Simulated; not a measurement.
# C13H17ClOTi: one molecule under many settings

How do the results and run time of C13H17ClOTi respond when the settings are drawn wide?

Computed with an electronic-structure code, Gaussian basis. Level: the settings change from run to run.

**1. The geometry**

The geometry comes from an earlier relaxation with PBE0-D4 in a triple-zeta def2 set; it is a stationary point, not always the lowest conformer.

SMILES `C[O][Ti]12345678([Cl])([C@@H]9[C@H]1[C@H]2[C@@]3(C)[C@@H]94)[C@@H]1[C@H]5[C@H]6[C@@]7(C)[C@@H]18`, 33 atoms, charge 0, spin multiplicity 1.

Atoms are counted from 1 here; the program's logs count them from 0.

Bond lengths: C1–O2 1.385 Å, C1–H17 1.099 Å, C1–H18 1.098 Å, C1–H19 1.097 Å, O2–Ti3 1.836 Å, Ti3–Cl4 2.353 Å, Ti3–C5 2.386 Å, Ti3–C6 2.367 Å, Ti3–C7 2.424 Å, Ti3–C8 2.443 Å, Ti3–C10 2.408 Å, Ti3–C11 2.418 Å, Ti3–C12 2.380 Å, Ti3–C13 2.380 Å, Ti3–C14 2.403 Å, Ti3–C16 2.416 Å, C5–C6 1.418 Å, C5–C10 1.400 Å and more. Angles: O2–C1–H17 112.3°, O2–C1–H18 110.7°, O2–C1–H19 109.6°, H17–C1–H18 108.0°, H17–C1–H19 107.6°, H18–C1–H19 108.4°, C1–O2–Ti3 136.4°, O2–Ti3–Cl4 92.8°, O2–Ti3–C5 133.0°, O2–Ti3–C6 102.8°, O2–Ti3–C7 76.4°, O2–Ti3–C8 85.7°, O2–Ti3–C10 119.5°, O2–Ti3–C11 113.5°, O2–Ti3–C12 139.9°, O2–Ti3–C13 118.4°, O2–Ti3–C14 86.3°, O2–Ti3–C16 84.1° and more.

**2. PBE0/def2-mTZVP**

This run has atoms shaken by 0.15 Å, D4 dispersion.

Contents of in.yaml:

```yaml
crystal:
  periodic: [false, false, false]
  atoms:
    - {symbol: C, position_ang: [-2.120296, -1.620115, 0.897530]}
    - {symbol: O, position_ang: [-1.573489, -0.583606, 0.212404]}
    - {symbol: Ti, position_ang: [0.629752, -0.103956, -0.322849]}
    - {symbol: Cl, position_ang: [0.309335, -1.988284, -1.741909]}
    - {symbol: C, position_ang: [1.356993, 1.677986, -1.405720]}
    - {symbol: C, position_ang: [0.626179, 2.144033, -0.398654]}
    - {symbol: C, position_ang: [-1.107826, 1.734801, -0.949973]}
    - {symbol: C, position_ang: [-0.852773, 0.950138, -2.195175]}
    - {symbol: C, position_ang: [-1.742807, 0.201524, -3.197253]}
    - {symbol: C, position_ang: [0.638220, 0.782398, -2.580966]}
    - {symbol: C, position_ang: [1.757888, -1.592459, 0.781070]}
    - {symbol: C, position_ang: [2.892903, -0.490399, 0.184104]}
    - {symbol: C, position_ang: [1.764035, 0.513616, 1.319864]}
    - {symbol: C, position_ang: [0.869790, -0.367655, 1.913013]}
    - {symbol: C, position_ang: [-0.094687, 0.577302, 2.976504]}
    - {symbol: C, position_ang: [0.564804, -1.516463, 1.725297]}
    - {symbol: H, position_ang: [-1.928379, -1.775936, 2.121640]}
    - {symbol: H, position_ang: [-1.847218, -2.486681, 0.719389]}
    - {symbol: H, position_ang: [-3.325762, -1.427998, 0.497942]}
    - {symbol: H, position_ang: [2.205538, 1.910039, -1.465581]}
    - {symbol: H, position_ang: [0.516005, 2.952929, 0.417652]}
    - {symbol: H, position_ang: [-1.600991, 2.344877, -0.683884]}
    - {symbol: H, position_ang: [-2.115700, 0.886482, -3.715105]}
    - {symbol: H, position_ang: [-2.626838, 0.371411, -2.102333]}
    - {symbol: H, position_ang: [-1.374978, -0.654077, -3.316423]}
    - {symbol: H, position_ang: [1.038405, 0.408107, -3.245922]}
    - {symbol: H, position_ang: [1.880912, -2.682505, 0.123794]}
    - {symbol: H, position_ang: [3.367816, -0.458883, -0.336625]}
    - {symbol: H, position_ang: [2.049916, 1.592447, 1.387638]}
    - {symbol: H, position_ang: [-1.043184, 0.175258, 2.819689]}
    - {symbol: H, position_ang: [0.011981, 1.680497, 2.887314]}
    - {symbol: H, position_ang: [0.189460, 0.276031, 4.390773]}
    - {symbol: H, position_ang: [0.407194, -2.177331, 2.132311]}
basis:
  gaussian: {orbitals: def2-mTZVP}
hamiltonian: {xc: {name: PBE0}, dispersion: d4}
```

On the command line:

```console
> dft run in.yaml --threads 11 --pin off --events-out ev --progress --plain --max-ram 110592MiB --backend cuda --devices 0, --max-vram 75GiB
```

Output:

```text
Functional definition: PBE0
  name "PBE0"
  cite "Adamo & Barone, J. Chem. Phys. 110, 6158 (1999) doi:10.1063/1.478522"
  cite "Perdew, Burke & Ernzerhof, Phys. Rev. Lett. 77, 3865 (1996) doi:10.1103/PhysRevLett.77.3865"
  parent pbe
  parameter a = 0.25
  parameter kappa = 0.804
  parameter beta = 0.06672455060314922
  exchange = (1 - a)*pbe_x(kappa = kappa, mu = beta*pi^2/3) + a*exact_x
  correlation = pbe_c(beta = beta)
3940 factors; their error is unknown
mean field evaluation 1: about -51358.3992 eV, gradient 1.1e2 eV
mean field evaluation 2: about -50804.5460 eV, gradient 5.5e2 eV
mean field evaluation 4: about -51356.0957 eV, gradient 1.5e2 eV
mean field evaluation 8: about -51388.2903 eV, gradient 3.3e0 eV
mean field evaluation 16: about -51388.4290 eV, gradient 1.1e-1 eV
mean field -51388.42907792 eV, -1888.4899362854 hartree, gradient 4.3e-5 eV, S^2 0.000000; 0 other end points of the search recorded, 0 dependent functions left out
reference -51388.42913146 eV, -1888.4899382527 hartree; 71, 71 occupied and 306, 306 virtual orbitals, 3940 factors
Total energy: -51389.59310743 eV, -1888.5327135808 hartree
```

Wall time 2.2 s (1 × H100 with 11 threads, shared host); peak host memory 1.1 GiB.

**3. rPW86-PBE/def2-SVPD**

Set apart from the defaults: charge -1, multiplicity 2, restricted open-shell orbitals, atoms shaken by 0.03 Å, rVV10 dispersion, the search for lower states set to off.

Contents of in.yaml:

```yaml
crystal:
  periodic: [false, false, false]
  atoms:
    - {symbol: C, position_ang: [-2.138464, -1.547000, 0.908958]}
    - {symbol: O, position_ang: [-1.389318, -0.520795, 0.312048]}
    - {symbol: Ti, position_ang: [0.296119, -0.213540, -0.268452]}
    - {symbol: Cl, position_ang: [0.205126, -2.107535, -1.690278]}
    - {symbol: C, position_ang: [1.347132, 1.613431, -1.438278]}
    - {symbol: C, position_ang: [0.376277, 2.116906, -0.552260]}
    - {symbol: C, position_ang: [-0.943038, 1.719820, -1.038525]}
    - {symbol: C, position_ang: [-0.813136, 0.871037, -2.136721]}
    - {symbol: C, position_ang: [-1.866951, 0.273702, -2.991601]}
    - {symbol: C, position_ang: [0.617846, 0.903662, -2.373015]}
    - {symbol: C, position_ang: [1.893379, -1.706427, 0.711291]}
    - {symbol: C, position_ang: [2.507584, -0.481875, 0.445893]}
    - {symbol: C, position_ang: [1.947073, 0.440805, 1.294320]}
    - {symbol: C, position_ang: [0.937585, -0.181282, 2.014464]}
    - {symbol: C, position_ang: [0.052138, 0.485512, 2.989500]}
    - {symbol: C, position_ang: [0.944753, -1.509786, 1.633110]}
    - {symbol: H, position_ang: [-1.828243, -1.737407, 1.941601]}
    - {symbol: H, position_ang: [-1.944703, -2.540258, 0.354656]}
    - {symbol: H, position_ang: [-3.208550, -1.407095, 0.828258]}
    - {symbol: H, position_ang: [2.317880, 1.705666, -1.384925]}
    - {symbol: H, position_ang: [0.546860, 2.769057, 0.296976]}
    - {symbol: H, position_ang: [-1.895696, 1.969468, -0.571903]}
    - {symbol: H, position_ang: [-2.209158, 0.923711, -3.764237]}
    - {symbol: H, position_ang: [-2.665516, 0.063065, -2.305211]}
    - {symbol: H, position_ang: [-1.534958, -0.670448, -3.354162]}
    - {symbol: H, position_ang: [1.142175, 0.249308, -3.223283]}
    - {symbol: H, position_ang: [2.197274, -2.679565, 0.200856]}
    - {symbol: H, position_ang: [3.344249, -0.220299, -0.194264]}
    - {symbol: H, position_ang: [2.181133, 1.509888, 1.414948]}
    - {symbol: H, position_ang: [-0.978382, 0.101014, 2.975780]}
    - {symbol: H, position_ang: [0.061775, 1.570184, 2.957150]}
    - {symbol: H, position_ang: [0.334069, 0.195375, 4.056367]}
    - {symbol: H, position_ang: [0.237895, -2.284332, 2.000899]}
basis:
  gaussian: {orbitals: def2-SVPD}
total_charge: -1
magnetization: {spin_polarized: false, initial_magnetization: 1}
hamiltonian: {xc: {name: rPW86-PBE}, dispersion: rvv10}
scf: {lower_state_search: off}
```

Same command.

Output, cut to the lines that bear on the results:

```text
Functional definition: rPW86-PBE+rVV10
  name "rPW86-PBE+rVV10"
  cite "Murray, Lee & Langreth, J. Chem. Theory Comput. 5, 2754 (2009) doi:10.1021/ct900365q"
  cite "Perdew, Burke & Ernzerhof, Phys. Rev. Lett. 77, 3865 (1996) doi:10.1103/PhysRevLett.77.3865"
  cite "Vydrov & Van Voorhis, J. Chem. Phys. 133, 244103 (2010) doi:10.1063/1.3521275"
  cite "Sabatini, Gorni & de Gironcoli, Phys. Rev. B 87, 041108(R) (2013) doi:10.1103/PhysRevB.87.041108"
  parent "pbe"
[...]
4122 factors; their error is unknown
[...]
mean field -51476.81798518 eV, -1891.7381687148 hartree, gradient 2.4e-6 eV, S^2 0.750000; 0 other end points of the search recorded, 0 dependent functions left out
reference -51476.81822245 eV, -1891.7381774346 hartree; 72, 71 occupied and 408, 409 virtual orbitals, 4122 factors
Total energy: -51476.81822245 eV, -1891.7381774346 hartree
Checks for a lower state left out: stability, starts, cluster_reference, orbital_swaps, neighbouring_geometries, increment
```

It took 4.5 s on 1 × H100 with 11 threads, shared host; peak host memory 1.3 GiB.

**4. BHLYP/cc-pVTZ-DK**

Options: charge +1, multiplicity 2, restricted open-shell orbitals, coordinates scaled by 0.96.

Contents of in.yaml:

```yaml
crystal:
  periodic: [false, false, false]
  atoms:
    - {symbol: C, position_ang: [-2.035579, -1.513554, 0.845719]}
    - {symbol: O, position_ang: [-1.370208, -0.499227, 0.300590]}
    - {symbol: Ti, position_ang: [0.273057, -0.209838, -0.268472]}
    - {symbol: Cl, position_ang: [0.233510, -2.007883, -1.634779]}
    - {symbol: C, position_ang: [1.254662, 1.534048, -1.382031]}
    - {symbol: C, position_ang: [0.321767, 2.046819, -0.534144]}
    - {symbol: C, position_ang: [-0.893330, 1.671825, -0.986473]}
    - {symbol: C, position_ang: [-0.735545, 0.894495, -2.075510]}
    - {symbol: C, position_ang: [-1.774552, 0.279386, -2.835605]}
    - {symbol: C, position_ang: [0.605273, 0.814480, -2.313518]}
    - {symbol: C, position_ang: [1.843908, -1.640398, 0.667714]}
    - {symbol: C, position_ang: [2.434571, -0.449836, 0.433152]}
    - {symbol: C, position_ang: [1.845905, 0.464365, 1.245156]}
    - {symbol: C, position_ang: [0.873880, -0.148117, 1.958174]}
    - {symbol: C, position_ang: [0.025957, 0.464980, 2.932262]}
    - {symbol: C, position_ang: [0.880690, -1.457340, 1.589745]}
    - {symbol: H, position_ang: [-1.791861, -1.651753, 1.863116]}
    - {symbol: H, position_ang: [-1.829314, -2.412415, 0.335608]}
    - {symbol: H, position_ang: [-3.070333, -1.328265, 0.788775]}
    - {symbol: H, position_ang: [2.280256, 1.656409, -1.310253]}
    - {symbol: H, position_ang: [0.501330, 2.653092, 0.286112]}
    - {symbol: H, position_ang: [-1.795970, 1.862950, -0.515660]}
    - {symbol: H, position_ang: [-2.076450, 0.905257, -3.623753]}
    - {symbol: H, position_ang: [-2.610047, 0.088520, -2.233204]}
    - {symbol: H, position_ang: [-1.449811, -0.629235, -3.241497]}
    - {symbol: H, position_ang: [1.044723, 0.258226, -3.068771]}
    - {symbol: H, position_ang: [2.053120, -2.526927, 0.178890]}
    - {symbol: H, position_ang: [3.205176, -0.274372, -0.236404]}
    - {symbol: H, position_ang: [2.098117, 1.466357, 1.316605]}
    - {symbol: H, position_ang: [-0.971184, 0.166675, 2.816356]}
    - {symbol: H, position_ang: [0.061741, 1.509518, 2.860809]}
    - {symbol: H, position_ang: [0.329785, 0.201108, 3.902335]}
    - {symbol: H, position_ang: [0.236766, -2.189362, 1.938976]}
basis:
  gaussian: {orbitals: cc-pVTZ-DK}
total_charge: 1
magnetization: {spin_polarized: false, initial_magnetization: 1}
hamiltonian: {xc: {name: BHLYP}}
```

The command is unchanged.

Output, cut to the lines that bear on the results:

```text
Functional definition: BHLYP
  name "BHLYP"
  cite "Becke, J. Chem. Phys. 98, 1372 (1993) doi:10.1063/1.464304"
  cite "Becke, Phys. Rev. A 38, 3098 (1988) doi:10.1103/PhysRevA.38.3098"
  cite "Lee, Yang & Parr, Phys. Rev. B 37, 785 (1988) doi:10.1103/PhysRevB.37.785"
[...]
4730 factors; their error is unknown
[...]
mean field -51596.62084974 eV, -1896.1408427821 hartree, gradient 2.8e-5 eV, S^2 0.750000; 8 other end points of the search recorded, 0 dependent functions left out
reference -51596.62111623 eV, -1896.1408525756 hartree; 71, 70 occupied and 689, 690 virtual orbitals, 4730 factors
Total energy: -51596.62111623 eV, -1896.1408525756 hartree
Relativity: scalar
```

Run time: 14 s. Hardware: 1 × H100 with 11 threads, shared host; peak host memory 1.8 GiB.

**5. BLYP/6-31G**

Set apart from the defaults: a point charge of 1.00 e beside it.

Contents of in.yaml:

```yaml
crystal:
  periodic: [false, false, false]
  atoms:
    - {symbol: C, position_ang: [-2.120395, -1.576619, 0.880957]}
    - {symbol: O, position_ang: [-1.427300, -0.520028, 0.313114]}
    - {symbol: Ti, position_ang: [0.284434, -0.218581, -0.279659]}
    - {symbol: Cl, position_ang: [0.243240, -2.091545, -1.702895]}
    - {symbol: C, position_ang: [1.306940, 1.597967, -1.439616]}
    - {symbol: C, position_ang: [0.335174, 2.132103, -0.556400]}
    - {symbol: C, position_ang: [-0.930553, 1.741484, -1.027576]}
    - {symbol: C, position_ang: [-0.766192, 0.931766, -2.161989]}
    - {symbol: C, position_ang: [-1.848492, 0.291028, -2.953755]}
    - {symbol: C, position_ang: [0.630493, 0.848417, -2.409914]}
    - {symbol: C, position_ang: [1.920737, -1.708748, 0.695535]}
    - {symbol: C, position_ang: [2.536011, -0.468579, 0.451200]}
    - {symbol: C, position_ang: [1.922817, 0.483713, 1.297037]}
    - {symbol: C, position_ang: [0.910292, -0.154288, 2.039765]}
    - {symbol: C, position_ang: [0.027039, 0.484354, 3.054439]}
    - {symbol: C, position_ang: [0.917385, -1.518062, 1.655985]}
    - {symbol: H, position_ang: [-1.866522, -1.720576, 1.940746]}
    - {symbol: H, position_ang: [-1.905535, -2.512932, 0.349592]}
    - {symbol: H, position_ang: [-3.198264, -1.383609, 0.821641]}
    - {symbol: H, position_ang: [2.375267, 1.725426, -1.364847]}
    - {symbol: H, position_ang: [0.522219, 2.763638, 0.298033]}
    - {symbol: H, position_ang: [-1.870802, 1.940573, -0.537146]}
    - {symbol: H, position_ang: [-2.162969, 0.942976, -3.774743]}
    - {symbol: H, position_ang: [-2.718799, 0.092208, -2.326255]}
    - {symbol: H, position_ang: [-1.510220, -0.655453, -3.376559]}
    - {symbol: H, position_ang: [1.088253, 0.268985, -3.196636]}
    - {symbol: H, position_ang: [2.138667, -2.632216, 0.186344]}
    - {symbol: H, position_ang: [3.338725, -0.285804, -0.246254]}
    - {symbol: H, position_ang: [2.185539, 1.527456, 1.371463]}
    - {symbol: H, position_ang: [-1.011650, 0.173620, 2.933704]}
    - {symbol: H, position_ang: [0.064313, 1.572414, 2.980009]}
    - {symbol: H, position_ang: [0.343526, 0.209487, 4.064932]}
    - {symbol: H, position_ang: [0.246632, -2.280585, 2.019766]}
basis:
  gaussian: {orbitals: 6-31G, point_charges: [{charge: 1.00, position_ang: [6.026, 0.972, -0.345]}]}
hamiltonian: {xc: {name: BLYP}}
output: {forces: true}
```

On the command line:

```console
> dft run in.yaml --threads 11 --pin off --events-out ev --progress --plain --max-ram 110592MiB --backend cpu
```

Output, cut to the lines that bear on the results:

```text
Functional definition: BLYP
  name "BLYP"
  cite "Becke, Phys. Rev. A 38, 3098 (1988) doi:10.1103/PhysRevA.38.3098"
  cite "Lee, Yang & Parr, Phys. Rev. B 37, 785 (1988) doi:10.1103/PhysRevB.37.785"
[...]
3520 factors; their error is unknown
[...]
mean field -51433.80291582 eV, -1890.1573940727 hartree, gradient 2.5e-5 eV, S^2 0.000000; 0 other end points of the search recorded, 0 dependent functions left out
[...]
reference -51433.80350400 eV, -1890.1574156877 hartree; 71, 71 occupied and 131, 131 virtual orbitals, 3520 factors
Total energy: -51433.80350400 eV, -1890.1574156877 hartree
Atom 0 at    -2.120395    -1.576619     0.880957 Å, force    -1.151595    -1.225924     0.734395 eV/Å
Atom 1 at    -1.427300    -0.520028     0.313114 Å, force     0.671607     1.231908    -0.636634 eV/Å
Atom 2 at     0.284434    -0.218581    -0.279659 Å, force    -0.204769     0.152593    -0.151266 eV/Å
[...]
Atom 23 at    -2.718799     0.092208    -2.326255 Å, force    -0.313783    -0.069830     0.138691 eV/Å
Atom 24 at    -1.510220    -0.655453    -3.376559 Å, force     0.028574    -0.291367    -0.184746 eV/Å
Atom 25 at     1.088253     0.268985    -3.196636 Å, force     0.074427    -0.085279    -0.250973 eV/Å
Atom 26 at     2.138667    -2.632216     0.186344 Å, force     0.077190    -0.243388    -0.059950 eV/Å
Atom 27 at     3.338725    -0.285804    -0.246254 Å, force     0.259843     0.028887    -0.309587 eV/Å
Atom 28 at     2.185539     1.527456     1.371463 Å, force     0.024045     0.279264     0.078359 eV/Å
Atom 29 at    -1.011650     0.173620     2.933704 Å, force    -0.324732    -0.054910     0.038274 eV/Å
Atom 30 at     0.064313     1.572414     2.980009 Å, force    -0.033313     0.366826     0.027418 eV/Å
Atom 31 at     0.343526     0.209487     4.064932 Å, force     0.056472    -0.069359     0.363207 eV/Å
Atom 32 at     0.246632    -2.280585     2.019766 Å, force    -0.082423    -0.184542     0.123800 eV/Å
Dipole moment:    -0.648115     0.338742     0.598234 e Å
```

Run time: 3.6 s. Hardware: 11 threads, shared host; peak memory 0.62 GiB.

Largest force 1.835 eV/Å, dipole 4.54 D.

**6. B3LYP/STO-3G**

Options: finite nuclei.

in.yaml, as its differences from that of step 5:

```diff
@@ -37,4 +37,4 @@
 basis:
-  gaussian: {orbitals: 6-31G, point_charges: [{charge: 1.00, position_ang: [6.026, 0.972, -0.345]}]}
-hamiltonian: {xc: {name: BLYP}}
+  gaussian: {orbitals: STO-3G, nuclear_model: gaussian}
+hamiltonian: {xc: {name: B3LYP}}
 output: {forces: true}
```

The command is unchanged.

Output, cut to the lines that bear on the results:

```text
Functional definition: B3LYP
  name "B3LYP"
  cite "Stephens, Devlin, Chabalowski & Frisch, J. Phys. Chem. 98, 11623 (1994) doi:10.1021/j100096a001"
  cite "Becke, Phys. Rev. A 38, 3098 (1988) doi:10.1103/PhysRevA.38.3098"
  cite "Lee, Yang & Parr, Phys. Rev. B 37, 785 (1988) doi:10.1103/PhysRevB.37.785"
  cite "Vosko, Wilk & Nusair, Can. J. Phys. 58, 1200 (1980) doi:10.1139/p80-159"
[...]
1601 factors; integrals over basis functions are off by at most 6.7e-5 eV
[...]
mean field -50880.28876073 eV, -1869.8161240585 hartree, gradient 2.8e-5 eV, S^2 0.000000; 0 other end points of the search recorded, 0 dependent functions left out
[...]
reference -50880.28908840 eV, -1869.8161361001 hartree; 71, 71 occupied and 43, 43 virtual orbitals, 1601 factors
Total energy: -50880.28908840 eV, -1869.8161361001 hartree
[...]
Atom 23 at    -2.718799     0.092208    -2.326255 Å, force    -0.325995    -0.049945     0.205049 eV/Å
Atom 24 at    -1.510220    -0.655453    -3.376559 Å, force     0.161715    -0.376767    -0.160127 eV/Å
Atom 25 at     1.088253     0.268985    -3.196636 Å, force     0.266508    -0.251460    -0.548277 eV/Å
Atom 26 at     2.138667    -2.632216     0.186344 Å, force     0.207077    -0.652131    -0.280805 eV/Å
Atom 27 at     3.338725    -0.285804    -0.246254 Å, force     0.526765     0.092640    -0.293159 eV/Å
Atom 28 at     2.185539     1.527456     1.371463 Å, force     0.204429     0.548243     0.086809 eV/Å
Atom 29 at    -1.011650     0.173620     2.933704 Å, force    -0.385862    -0.127438    -0.008419 eV/Å
Atom 30 at     0.064313     1.572414     2.980009 Å, force     0.036028     0.375893    -0.036283 eV/Å
Atom 31 at     0.343526     0.209487     4.064932 Å, force     0.092099    -0.097397     0.385437 eV/Å
Atom 32 at     0.246632    -2.280585     2.019766 Å, force    -0.267209    -0.428111     0.286058 eV/Å
Dipole moment:     0.002991     0.476417     0.550303 e Å
```

Run time: 2.8 s. Hardware: 11 threads, shared host; peak memory 0.55 GiB.

Largest force 4.407 eV/Å, dipole 3.50 D.

**7. revPBE0/cc-pVTZ-DK**

Options: atoms shaken by 0.03 Å.

Contents of in.yaml:

```yaml
crystal:
  periodic: [false, false, false]
  atoms:
    - {symbol: C, position_ang: [-2.155457, -1.588582, 0.858735]}
    - {symbol: O, position_ang: [-1.498395, -0.511034, 0.307170]}
    - {symbol: Ti, position_ang: [0.340712, -0.219523, -0.278689]}
    - {symbol: Cl, position_ang: [0.296077, -2.124484, -1.701108]}
    - {symbol: C, position_ang: [1.260270, 1.586085, -1.480868]}
    - {symbol: C, position_ang: [0.329139, 2.107001, -0.564542]}
    - {symbol: C, position_ang: [-0.940299, 1.783947, -1.010204]}
    - {symbol: C, position_ang: [-0.773900, 0.984302, -2.175854]}
    - {symbol: C, position_ang: [-1.850519, 0.291963, -2.939068]}
    - {symbol: C, position_ang: [0.699242, 0.811405, -2.404279]}
    - {symbol: C, position_ang: [1.919837, -1.701423, 0.687473]}
    - {symbol: C, position_ang: [2.554595, -0.442093, 0.435258]}
    - {symbol: C, position_ang: [1.911628, 0.471026, 1.306896]}
    - {symbol: C, position_ang: [0.948351, -0.178638, 2.025444]}
    - {symbol: C, position_ang: [0.067023, 0.498777, 3.015234]}
    - {symbol: C, position_ang: [0.900393, -1.557243, 1.627354]}
    - {symbol: H, position_ang: [-1.865764, -1.709280, 1.916560]}
    - {symbol: H, position_ang: [-1.885886, -2.516953, 0.350702]}
    - {symbol: H, position_ang: [-3.197414, -1.446095, 0.838630]}
    - {symbol: H, position_ang: [2.353463, 1.790843, -1.331514]}
    - {symbol: H, position_ang: [0.468444, 2.760979, 0.312690]}
    - {symbol: H, position_ang: [-1.856637, 1.908487, -0.540965]}
    - {symbol: H, position_ang: [-2.169714, 0.941666, -3.783675]}
    - {symbol: H, position_ang: [-2.773041, 0.147873, -2.343000]}
    - {symbol: H, position_ang: [-1.540762, -0.659926, -3.353999]}
    - {symbol: H, position_ang: [1.074699, 0.264238, -3.180938]}
    - {symbol: H, position_ang: [2.136552, -2.600830, 0.146525]}
    - {symbol: H, position_ang: [3.314617, -0.332316, -0.278715]}
    - {symbol: H, position_ang: [2.186060, 1.563985, 1.351655]}
    - {symbol: H, position_ang: [-1.001009, 0.138906, 2.927885]}
    - {symbol: H, position_ang: [0.090760, 1.550478, 3.005360]}
    - {symbol: H, position_ang: [0.348930, 0.229795, 4.092522]}
    - {symbol: H, position_ang: [0.224071, -2.250362, 1.985887]}
basis:
  gaussian: {orbitals: cc-pVTZ-DK}
hamiltonian: {xc: {name: revPBE0}}
```

On the command line:

```console
> dft run in.yaml --threads 11 --pin off --events-out ev --progress --plain --max-ram 110592MiB --backend cuda --devices 0, --max-vram 75GiB
```

Output, cut to the lines that bear on the results:

```text
Functional definition: revPBE0
  name "revPBE0"
  cite "Zhang & Yang, Phys. Rev. Lett. 80, 890 (1998) doi:10.1103/PhysRevLett.80.890"
  cite "Adamo & Barone, J. Chem. Phys. 110, 6158 (1999) doi:10.1063/1.478522"
  cite "Perdew, Burke & Ernzerhof, Phys. Rev. Lett. 77, 3865 (1996) doi:10.1103/PhysRevLett.77.3865"
[...]
4331 factors; their error is unknown
[...]
mean field -51604.63771695 eV, -1896.4354572182 hartree, gradient 6.2e-5 eV, S^2 0.000000; 0 other end points of the search recorded, 0 dependent functions left out
reference -51604.63779360 eV, -1896.4354600348 hartree; 71, 71 occupied and 689, 689 virtual orbitals, 4331 factors
Total energy: -51604.63779360 eV, -1896.4354600348 hartree
Relativity: scalar
```

Wall time 3.9 s (1 × H100 with 11 threads, shared host); peak host memory 1.4 GiB.

(Continued in part 2 of 2.)

Hardware for the timed runs behind this: 11 threads (processor not recorded), plus one NVIDIA H100 GPU for 4 of the runs. The program was a development build.
